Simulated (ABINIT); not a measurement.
Crystal: GdO.

```
Gd O
1.0
     0.00000    2.70000    2.70000
     2.70000    0.00000    2.70000
     2.70000    2.70000    0.00000
Gd O
1 1
Direct
  0.00000 0.00000 0.00000
  0.75000 0.75000 0.75000
```

Base run:

| Property | Result |
| --- | --- |
| Program | ABINIT 10.8.3 (patched build) |
| Functional | WC |
| Potentials or basis | JTH PAW PBE v2.0 |
| Cutoff | 762 eV |
| k mesh | 7 × 7 × 7 |
| Occupations | fermi-dirac, width 0.05 eV |
| Spin | collinear spin, ferromagnetic start |
| Starting moments | [7.0, 0.0] μB |

Its results: band gap on the k mesh none (metal or under the smearing width); pressure -4.9 GPa; net moment -0.05 μB per cell; site moments Gd -0.42; O +0.03 μB.

Task: The run is repeated on the same cell with these changes: functional from WC to revPBE. What comes out?

Result: Band gap on the k mesh none (metal or under the smearing width); pressure 0.9 GPa; net moment -0.02 μB per cell; site moments Gd -0.45; O +0.02 μB.

revPBE binds less tightly than WC, so the same cell stands under more pressure.

Caveats: the PAW data sets were made with another functional, which shifts forces and pressure a little; spin-orbit coupling is left out, which moves the levels of the heavy elements; the moment fell far below its start of 7 μB, so a state of higher moment may lie lower in energy; without U or exact exchange the f levels are misplaced, which can close gaps and shift moments and volumes.

Wall time of the runs with 2 atoms in the input: revPBE band structure, 7.7 min; WC band structure, 8.8 min. They ran on one thread of Arm Neoverse V2. Launch command: `abinit run.abi > log 2>&1`. Each time covers all that its run computed. The hosts were shared with other jobs, which can slow a run.
